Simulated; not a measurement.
# CH₅FSSi: trial inputs and their diagnosis

3 inputs were typed for CH₅FSSi. Each is run as it stands; the log then has to tell whether the result can be used.

The runs use an electronic-structure code, Gaussian basis; the settings change from run to run.

## Step 1: The geometry

The geometry comes from an earlier relaxation with PBE0-D4 in a triple-zeta def2 set; it is a stationary point, not always the lowest conformer.

SMILES `FC[SiH2]S`, 9 atoms, charge 0, spin multiplicity 1.

Atoms are counted from 1 here; the program's logs count them from 0.

Bond lengths: F1–C2 1.393 Å, C2–Si3 1.892 Å, C2–H5 1.094 Å, C2–H6 1.096 Å, Si3–S4 2.132 Å, Si3–H7 1.485 Å, Si3–H8 1.485 Å, S4–H9 1.345 Å. Angles: F1–C2–Si3 109.3°, F1–C2–H5 108.2°, F1–C2–H6 108.1°, Si3–C2–H5 111.3°, Si3–C2–H6 111.5°, H5–C2–H6 108.3°, C2–Si3–S4 110.6°, C2–Si3–H7 109.2°, C2–Si3–H8 108.7°, S4–Si3–H7 106.1°, S4–Si3–H8 111.8°, H7–Si3–H8 110.3°, Si3–S4–H9 93.4°.

## Step 2: Input 1

in.yaml

```yaml
crystal:
  periodic: [false, false, false]
  atoms:
    - {symbol: F, position_ang: [-0.268121, 1.661378, -0.845246]}
    - {symbol: C, position_ang: [0.737675, 0.862842, -0.305978]}
    - {symbol: Si, position_ang: [0.050556, -0.868308, 0.029084]}
    - {symbol: S, position_ang: [-1.557124, -0.781009, 1.426536]}
    - {symbol: H, position_ang: [1.092281, 1.335267, 0.615401]}
    - {symbol: H, position_ang: [1.568705, 0.833475, -1.019672]}
    - {symbol: H, position_ang: [1.104358, -1.697941, 0.666181]}
    - {symbol: H, position_ang: [-0.371688, -1.471784, -1.260207]}
    - {symbol: H, position_ang: [-2.268342, 0.079880, 0.676901]}
basis:
  gaussian: {orbitals: LANL2DZ, point_charges: [{charge: 0.50, position_ang: [4.168, -0.850, 0.552]}]}
hamiltonian: {xc: {name: r2SCANh}, dispersion: d3bj}
output: {forces: true}
```

The run is started by

```sh
$ dft run in.yaml --threads 2 --pin off --events-out ev --progress --plain --max-ram 4352MiB
```

Standard output:

```text
Error: <dir> can't be read: No such file or directory (os error 2)
```

Wall time 0.05 s (2 threads of Arm Neoverse V2, shared host).

What is wrong: The run ended at the input check. Its message: «<dir> can't be read: No such file or directory (os error 2)» The program finds no basis under the name given. The cure: choose a basis that the program's library holds for every element.

## Step 3: Input 2

in.yaml

```yaml
crystal:
  periodic: [false, false, false]
  atoms:
    - {symbol: F, position_ang: [-0.506676, 3.139551, -1.597284]}
    - {symbol: C, position_ang: [1.394004, 1.630535, -0.578215]}
    - {symbol: Si, position_ang: [0.095537, -1.640865, 0.054962]}
    - {symbol: S, position_ang: [-2.942538, -1.475894, 2.695763]}
    - {symbol: H, position_ang: [2.064112, 2.523290, 1.162940]}
    - {symbol: H, position_ang: [2.964423, 1.575040, -1.926901]}
    - {symbol: H, position_ang: [2.086935, -3.208644, 1.258900]}
    - {symbol: H, position_ang: [-0.702389, -2.781269, -2.381447]}
    - {symbol: H, position_ang: [-4.286547, 0.150952, 1.279157]}
basis:
  gaussian: {orbitals: x2c-TZVPPall, fitting: {mean_field: def2-universal-jkfit}}
hamiltonian: {xc: {name: SPW92}}
```

Launched as before.

Standard output, cut to the lines that bear on the results:

```text
Functional definition: SPW92
  name "SPW92"
  cite "Dirac, Proc. Camb. Phil. Soc. 26, 376 (1930) doi:10.1017/S0305004100016108"
  cite "Slater, Phys. Rev. 81, 385 (1951) doi:10.1103/PhysRev.81.385"
  cite "Perdew & Wang, Phys. Rev. B 45, 13244 (1992) doi:10.1103/PhysRevB.45.13244"
[...]
498 factors; integrals over basis functions are off by at most 1.8e0 eV
[...]
mean field -22474.62158860 eV, -825.9271095353 hartree, gradient 9.7e-6 eV, S^2 0.000000; 7 other end points of the search recorded, 0 dependent functions left out
reference -22474.62164166 eV, -825.9271114852 hartree; 25, 25 occupied and 191, 191 virtual orbitals, 498 factors
Total energy: -22474.62164166 eV, -825.9271114852 hartree
Relativity: scalar
```

It took 7.5 s on 2 threads of Arm Neoverse V2, shared host.

**Diagnosis.** It ended without an error, which proves nothing about the input. The coordinates are in bohr but typed as ångström. The shortest distance is 2.07 Å (C2–H5), against 1.09 Å in the relaxed molecule. Its energy is no property of the relaxed molecule. To mend it, take the coordinates from the file in ångström.

## Step 4: Input 3

in.yaml

```yaml
crystal:
  periodic: [false, false, false]
  atoms:
    - {symbol: F, position_ang: [-0.589866, 3.655032, -1.859541]}
    - {symbol: C, position_ang: [1.622885, 1.898252, -0.673152]}
    - {symbol: Si, position_ang: [0.111223, -1.910278, 0.063986]}
    - {symbol: S, position_ang: [-3.425672, -1.718220, 3.138379]}
    - {symbol: H, position_ang: [2.403017, 2.937587, 1.353882]}
    - {symbol: H, position_ang: [3.451150, 1.833645, -2.243277]}
    - {symbol: H, position_ang: [2.429588, -3.735469, 1.465598]}
    - {symbol: H, position_ang: [-0.817714, -3.237924, -2.772456]}
    - {symbol: H, position_ang: [-4.990353, 0.175737, 1.489181]}
basis:
  gaussian: {orbitals: def2-SVPD, final_grid: {core_spheres: 8, valence_spheres: 7, degree: 23}}
hamiltonian: {xc: {name: B2PLYP}}
```

Launched as before.

Standard output, cut to the lines that bear on the results:

```text
Functional definition: B2PLYP
  name "B2PLYP"
  cite "Grimme, J. Chem. Phys. 124, 034108 (2006) doi:10.1063/1.2148954"
  cite "Becke, Phys. Rev. A 38, 3098 (1988) doi:10.1103/PhysRevA.38.3098"
  cite "Lee, Yang & Parr, Phys. Rev. B 37, 785 (1988) doi:10.1103/PhysRevB.37.785"
[...]
1293 factors; integrals over basis functions are off by at most 4.8e-4 eV
[...]
mean field -22487.27408833 eV, -826.3920803244 hartree, gradient 2.8e-6 eV, S^2 0.000000; 6 other end points of the search recorded, 0 dependent functions left out; unrestricted orbitals would lower it
12 core orbitals not correlated: weight in the atoms' cores, before any rotation towards them, 1.000 or more for the frozen orbitals, at most 0.000 for the correlated occupied ones
reference -22487.27434279 eV, -826.3920896754 hartree; 13, 13 occupied and 109, 109 virtual orbitals, 1293 factors
second order -39.31102069 eV of doubles, -0.00000000 eV of singles
Total energy: -22497.88831837 eV, -826.7821460838 hartree
```

Run time: 12 s. Hardware: 2 threads of Arm Neoverse V2, shared host; peak memory 0.35 GiB.

**Diagnosis.** The run converged, but a converged run isn't a right one. The geometry is stretched to more than twice its size. The shortest distance is 2.41 Å (C2–H5), against 1.09 Å in the relaxed molecule. Its energy is no property of the relaxed molecule. To mend it, use the relaxed coordinates.

## Step 5: Summary

```csv
input,level,ended,cause,time
1,r2SCANh/LANL2DZ,refused,the program finds no basis under the name given,0.05 s
2,SPW92/x2c-TZVPPall,converged,the coordinates are in bohr but typed as ångström,7.5 s
3,B2PLYP/def2-SVPD,converged,the geometry is stretched to more than twice its size,12 s
```

**Reading.** 1 refused, 2 converged. A refusal costs next to no computing time. The dangerous case is the input that converges on a wrong geometry, charge, spin, basis or grid: often only a look at the input shows it.
